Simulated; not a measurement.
# AlGeH₃O₂: a spread of methods and bases

Aim: run AlGeH₃O₂ under a spread of inputs, and see what each costs and gives.

Program: an electronic-structure code, Gaussian basis. Level of theory: the settings change from run to run. These are calculated values, not measurements.

## Step 1: The geometry

The geometry comes from an earlier relaxation with PBE0-D4 in a triple-zeta def2 set; it is a stationary point, not always the lowest conformer.

SMILES `[OH][GeH]1[O][AlH]1`, 7 atoms, charge 0, spin multiplicity 1.

Atoms are counted from 1 here; the program's logs count them from 0.

Bond lengths: O1–Ge2 1.778 Å, O1–H5 0.960 Å, Ge2–O3 1.872 Å, Ge2–Al4 2.339 Å, Ge2–H6 1.539 Å, O3–Al4 1.703 Å, Al4–H7 1.576 Å. Angles: Ge2–O1–H5 112.7°, O1–Ge2–O3 110.9°, O1–Ge2–Al4 126.2°, O1–Ge2–H6 101.2°, O3–Ge2–Al4 46.1°, O3–Ge2–H6 110.9°, Al4–Ge2–H6 131.2°, Ge2–O3–Al4 81.6°, Ge2–Al4–O3 52.3°, Ge2–Al4–H7 169.9°, O3–Al4–H7 137.7°.

## Step 2: rPW86-PBE/def2-mTZVPP

This run has charge +1, multiplicity 2.

Contents of in.yaml:

```yaml
crystal:
  periodic: [false, false, false]
  atoms:
    - {symbol: O, position_ang: [-1.596943, 1.260124, 0.019799]}
    - {symbol: Ge, position_ang: [0.068096, 0.725572, 0.342687]}
    - {symbol: O, position_ang: [0.114250, -1.094376, 0.777067]}
    - {symbol: Al, position_ang: [1.126406, -1.139753, -0.591896]}
    - {symbol: H, position_ang: [-1.991131, 0.812488, -0.731987]}
    - {symbol: H, position_ang: [0.428750, 1.590668, 1.563913]}
    - {symbol: H, position_ang: [1.911873, -2.222823, -1.425383]}
basis:
  gaussian: {orbitals: def2-mTZVPP}
total_charge: 1
magnetization: {spin_polarized: true, initial_magnetization: 1}
hamiltonian: {xc: {name: rPW86-PBE}}
```

The run is started by

```sh
> dft run in.yaml --threads 2 --pin off --events-out ev --progress --plain --max-ram 4352MiB
```

Log:

```text
Functional definition: rPW86-PBE
  name "rPW86-PBE"
  cite "Murray, Lee & Langreth, J. Chem. Theory Comput. 5, 2754 (2009) doi:10.1021/ct900365q"
  cite "Perdew, Burke & Ernzerhof, Phys. Rev. Lett. 77, 3865 (1996) doi:10.1103/PhysRevLett.77.3865"
  parent pbe
  exchange = rpw86_x
  correlation = pbe_c
1050 factors; their error is unknown
mean field evaluation 1: about -67252.5683 eV, gradient 1.0e2 eV
mean field evaluation 2: about -66875.2253 eV, gradient 2.2e2 eV
mean field evaluation 4: about -67225.2608 eV, gradient 9.0e1 eV
mean field evaluation 8: about -67289.3179 eV, gradient 1.6e0 eV
mean field evaluation 16: about -67289.3133 eV, gradient 3.8e-3 eV
mean field -67289.31332683 eV, -2472.8366544263 hartree, gradient 3.3e-5 eV, S^2 0.752192; 1 other end points of the search recorded, 0 dependent functions left out
reference -67289.31343118 eV, -2472.8366582612 hartree; 32, 31 occupied and 89, 90 virtual orbitals, 1050 factors
Total energy: -67289.31343118 eV, -2472.8366582612 hartree
```

It took 8 s on 2 threads of Arm Neoverse V2, shared host; peak memory 0.27 GiB.

⟨S²⟩ 0.752.

## Step 3: wB97M-V/def2-mTZVPP

This run has a grid of angular degree 11, a point charge of 2.00 e beside it.

Edit in.yaml of step 2 so:

```diff
@@ -11,5 +11,4 @@
 basis:
-  gaussian: {orbitals: def2-mTZVPP}
-total_charge: 1
-magnetization: {spin_polarized: true, initial_magnetization: 1}
-hamiltonian: {xc: {name: rPW86-PBE}}
+  gaussian: {orbitals: def2-mTZVPP, final_grid: {core_spheres: 5, valence_spheres: 4, degree: 11}, point_charges: [{charge: 2.00, position_ang: [5.280, -0.752, 0.097]}]}
+hamiltonian: {xc: {name: wB97M-V}}
+output: {forces: true}
```

Launched as before.

Log:

```text
Functional definition: wB97M-V
  name "wB97M-V"
  cite "Mardirossian & Head-Gordon, J. Chem. Phys. 144, 214110 (2016) doi:10.1063/1.4952647"
  cite "Becke, J. Chem. Phys. 107, 8554 (1997) doi:10.1063/1.475007"
  cite "Vydrov & Van Voorhis, J. Chem. Phys. 133, 244103 (2010) doi:10.1063/1.3521275"
  # Of w^i u^j: cxij and so on, Table III.
  parameter omega = 0.3/bohr
  parameter cx = 0.15
  parameter cx01 = 1.007
  parameter cx10 = 0.259
  parameter css00 = 0.443
  parameter css04 = -1.437
  parameter css10 = -4.535
  parameter css20 = -3.390
  parameter css43 = 4.278
  parameter cos00 = 1.000
  parameter cos10 = 1.358
  parameter cos20 = 2.924
  parameter cos21 = -8.812
  parameter cos60 = -1.390
  parameter cos61 = 9.142
  parameter b = 6.0
  parameter c = 0.01
  gx(w, u) = 1 - cx + cx01*u + cx10*w
  gss(w, u) = css00 + css04*u^4 + css10*w + css20*w^2 + css43*w^4*u^3
  gos(w, u) = cos00 + cos10*w + (cos20 + cos21*u)*w^2 + (cos60 + cos61*u)*w^6
  exchange = spin_sum(e_x_unif_sr(omega)*gx(b97_w, b97_u_x)) + cx*exact_x_sr(omega) + exact_x_lr(omega)
  correlation = spin_sum(e_c_pw_mod_same_spin*gss(b97_w, b97_u_same))
      + integral(e_c_pw_mod_opposite_spin*gos(b97_w_opposite, b97_u_opposite)) + vv10(b, c)
1088 factors; their error is unknown
288 factors; integrals over basis functions are off by at most 9.4e-6 eV
mean field evaluation 1: about -67245.9498 eV, gradient 7.5e1 eV
mean field evaluation 2: about -67221.6792 eV, gradient 1.3e2 eV
mean field evaluation 4: about -67255.6098 eV, gradient 1.1e1 eV
mean field evaluation 8: about -67255.7687 eV, gradient 4.0e-1 eV
mean field evaluation 16: about -67255.9160 eV, gradient 7.0e-4 eV
mean field -67255.91599909 eV, -2471.6093252693 hartree, gradient 4.7e-5 eV, S^2 0.000000; 0 other end points of the search recorded, 0 dependent functions left out
the calculation of the forces begins
reference -67255.91604777 eV, -2471.6093270582 hartree; 32, 32 occupied and 89, 89 virtual orbitals, 1088 factors
Total energy: -67255.91604777 eV, -2471.6093270582 hartree
Atom 0 at    -1.596943     1.260124     0.019799 Å, force     0.912333    -0.099755    -0.050998 eV/Å
Atom 1 at     0.068096     0.725572     0.342687 Å, force    -0.914092     0.639275     1.067410 eV/Å
Atom 2 at     0.114250    -1.094376     0.777067 Å, force     0.315333     0.096197    -0.320328 eV/Å
Atom 3 at     1.126406    -1.139753    -0.591896 Å, force    -0.087840    -0.373751    -0.272038 eV/Å
Atom 4 at    -1.991131     0.812488    -0.731987 Å, force    -0.364362    -0.071741    -0.180133 eV/Å
Atom 5 at     0.428750     1.590668     1.563913 Å, force     0.131032    -0.122531    -0.326043 eV/Å
Atom 6 at     1.911873    -2.222823    -1.425383 Å, force     0.294303    -0.056272     0.129882 eV/Å
Dipole moment:    -0.486190     0.153505    -0.452976 e Å
```

Wall time 6 s (2 threads of Arm Neoverse V2, shared host); peak memory 0.3 GiB.

Largest force 1.544 eV/Å, dipole 3.28 D.

## Step 4: PBE/cc-pVDZ

Options: finite nuclei, D3(BJ) with three-body dispersion, the search for lower states set to full.

Edit in.yaml of step 3 so:

```diff
@@ -11,4 +11,5 @@
 basis:
-  gaussian: {orbitals: def2-mTZVPP, final_grid: {core_spheres: 5, valence_spheres: 4, degree: 11}, point_charges: [{charge: 2.00, position_ang: [5.280, -0.752, 0.097]}]}
-hamiltonian: {xc: {name: wB97M-V}}
+  gaussian: {orbitals: cc-pVDZ, nuclear_model: gaussian}
+hamiltonian: {xc: {name: PBE}, dispersion: d3bjatm}
+scf: {lower_state_search: full}
 output: {forces: true}
```

Same command.

Log:

```text
Functional definition: PBE
  name "PBE"
  cite "Perdew, Burke & Ernzerhof, Phys. Rev. Lett. 77, 3865 (1996) doi:10.1103/PhysRevLett.77.3865"
  parent pbe
  parameter kappa = 0.804
  parameter beta = 0.06672455060314922
  exchange = pbe_x(kappa = kappa, mu = beta*pi^2/3)
  correlation = pbe_c(beta = beta)
1072 factors; their error is unknown
mean field evaluation 1: about -67227.7473 eV, gradient 8.4e1 eV
mean field evaluation 2: about -67019.7289 eV, gradient 2.5e2 eV
mean field evaluation 4: about -67238.1793 eV, gradient 3.1e1 eV
mean field evaluation 8: about -67241.2261 eV, gradient 6.1e-1 eV
mean field evaluation 16: about -67241.1802 eV, gradient 2.0e-4 eV
mean field evaluation 32: about -67192.3223 eV, gradient 4.7e1 eV
mean field -67241.18021663 eV, -2471.0677952521 hartree, gradient 6.0e-5 eV, S^2 0.000000; 0 other end points of the search recorded, 0 dependent functions left out
the calculation of the forces begins
reference -67241.18025752 eV, -2471.0677967549 hartree; 32, 32 occupied and 56, 56 virtual orbitals, 1072 factors
Total energy: -67241.30016990 eV, -2471.0722034535 hartree
Atom 0 at    -1.596943     1.260124     0.019799 Å, force    -0.549304     0.761169     0.605811 eV/Å
Atom 1 at     0.068096     0.725572     0.342687 Å, force     0.643065     0.686751    -0.289152 eV/Å
Atom 2 at     0.114250    -1.094376     0.777067 Å, force    -0.936071    -0.901748     1.546197 eV/Å
Atom 3 at     1.126406    -1.139753    -0.591896 Å, force     0.968299    -0.026338    -1.274319 eV/Å
Atom 4 at    -1.991131     0.812488    -0.731987 Å, force    -0.287570    -0.437338    -0.687945 eV/Å
Atom 5 at     0.428750     1.590668     1.563913 Å, force     0.017979     0.162269     0.250190 eV/Å
Atom 6 at     1.911873    -2.222823    -1.425383 Å, force     0.143602    -0.244766    -0.150781 eV/Å
Dipole moment:     0.260860    -0.117516    -0.478255 e Å
```

Run time: 1.9 s. Hardware: 2 threads of Arm Neoverse V2, shared host.

Largest force 2.020 eV/Å, dipole 2.68 D.

## Step 5: rPW86-PBE/def2-mTZVP

Set apart from the defaults: multiplicity 3, coordinates scaled by 1.25, D3(BJ) with three-body dispersion.

Contents of in.yaml:

```yaml
crystal:
  periodic: [false, false, false]
  atoms:
    - {symbol: O, position_ang: [-1.996179, 1.575155, 0.024748]}
    - {symbol: Ge, position_ang: [0.085120, 0.906965, 0.428359]}
    - {symbol: O, position_ang: [0.142812, -1.367970, 0.971333]}
    - {symbol: Al, position_ang: [1.408007, -1.424691, -0.739870]}
    - {symbol: H, position_ang: [-2.488914, 1.015610, -0.914984]}
    - {symbol: H, position_ang: [0.535938, 1.988336, 1.954891]}
    - {symbol: H, position_ang: [2.389842, -2.778529, -1.781728]}
basis:
  gaussian: {orbitals: def2-mTZVP}
magnetization: {spin_polarized: true, initial_magnetization: 2}
hamiltonian: {xc: {name: rPW86-PBE}, dispersion: d3bjatm}
```

Launched as before.

Log:

```text
Functional definition: rPW86-PBE
  name "rPW86-PBE"
  cite "Murray, Lee & Langreth, J. Chem. Theory Comput. 5, 2754 (2009) doi:10.1021/ct900365q"
  cite "Perdew, Burke & Ernzerhof, Phys. Rev. Lett. 77, 3865 (1996) doi:10.1103/PhysRevLett.77.3865"
  parent pbe
  exchange = rpw86_x
  correlation = pbe_c
1010 factors; their error is unknown
mean field evaluation 1: about -67267.7678 eV, gradient 7.9e1 eV
mean field evaluation 2: about -66895.5792 eV, gradient 2.0e2 eV
mean field evaluation 4: about -67139.5814 eV, gradient 1.2e2 eV
mean field evaluation 8: about -67292.1935 eV, gradient 3.8e0 eV
mean field evaluation 16: about -67292.2667 eV, gradient 5.8e-2 eV
mean field evaluation 32: about -67289.7991 eV, gradient 8.8e0 eV
mean field -67292.26668302 eV, -2472.9451882643 hartree, gradient 5.5e-5 eV, S^2 2.017872; 6 other end points of the search recorded, 0 dependent functions left out
reference -67292.26680583 eV, -2472.9451927775 hartree; 33, 31 occupied and 82, 84 virtual orbitals, 1010 factors
Total energy: -67292.41402423 eV, -2472.9506029541 hartree
```

It took 13 s on 2 threads of Arm Neoverse V2, shared host; peak memory 0.29 GiB.

⟨S²⟩ 2.018.

## Step 6: BLYP/def2-mTZVP

Options: multiplicity 3, atoms shaken by 0.08 Å, a point charge of -1.00 e beside it, D3(BJ) dispersion, the search for lower states set to full.

Contents of in.yaml:

```yaml
crystal:
  periodic: [false, false, false]
  atoms:
    - {symbol: O, position_ang: [-1.723412, 1.350857, 0.130907]}
    - {symbol: Ge, position_ang: [0.073410, 0.768283, 0.386165]}
    - {symbol: O, position_ang: [0.138395, -1.063357, 0.761517]}
    - {symbol: Al, position_ang: [1.016518, -1.178718, -0.579304]}
    - {symbol: H, position_ang: [-1.935012, 0.846525, -0.622921]}
    - {symbol: H, position_ang: [0.510050, 1.692051, 1.506628]}
    - {symbol: H, position_ang: [1.930707, -2.183238, -1.447272]}
basis:
  gaussian: {orbitals: def2-mTZVP, point_charges: [{charge: -1.00, position_ang: [4.479, -0.230, 0.413]}]}
magnetization: {spin_polarized: true, initial_magnetization: 2}
hamiltonian: {xc: {name: BLYP}, dispersion: d3bj}
scf: {lower_state_search: full}
```

Launched as before.

Log:

```text
Functional definition: BLYP
  name "BLYP"
  cite "Becke, Phys. Rev. A 38, 3098 (1988) doi:10.1103/PhysRevA.38.3098"
  cite "Lee, Yang & Parr, Phys. Rev. B 37, 785 (1988) doi:10.1103/PhysRevB.37.785"
  parameter beta = 0.0042
  parameter a = 0.04918
  parameter b = 0.132
  parameter c = 0.2533
  parameter d = 0.349
  exchange = b88_x(beta = beta)
  correlation = lyp_c(a = a, b = b, c = c, d = d)
1010 factors; their error is unknown
mean field evaluation 1: about -67240.5784 eV, gradient 7.5e1 eV
mean field evaluation 2: about -67007.0368 eV, gradient 2.0e2 eV
mean field evaluation 4: about -67247.1349 eV, gradient 4.3e1 eV
mean field evaluation 8: about -67259.2980 eV, gradient 1.3e0 eV
mean field evaluation 16: about -67259.2762 eV, gradient 1.2e-3 eV
mean field evaluation 32: about -67259.0123 eV, gradient 1.8e0 eV
mean field evaluation 64: about -67173.8189 eV, gradient 1.8e2 eV
mean field evaluation 96: about -67259.2868 eV, gradient 2.2e0 eV
mean field evaluation 128: about -67259.2762 eV, gradient 2.7e-4 eV
mean field evaluation 160: about -67258.3565 eV, gradient 1.6e1 eV
mean field -67259.27622510 eV, -2471.7328112977 hartree, gradient 1.2e-5 eV, S^2 2.003288; 9 other end points of the search recorded, 0 dependent functions left out
reference -67259.27657310 eV, -2471.7328240864 hartree; 33, 31 occupied and 82, 84 virtual orbitals, 1010 factors
Total energy: -67259.55151148 eV, -2471.7429278856 hartree
```

Wall time 13 s (2 threads of Arm Neoverse V2, shared host); peak memory 0.27 GiB.

⟨S²⟩ 2.003.

[end of part 1 of 2]
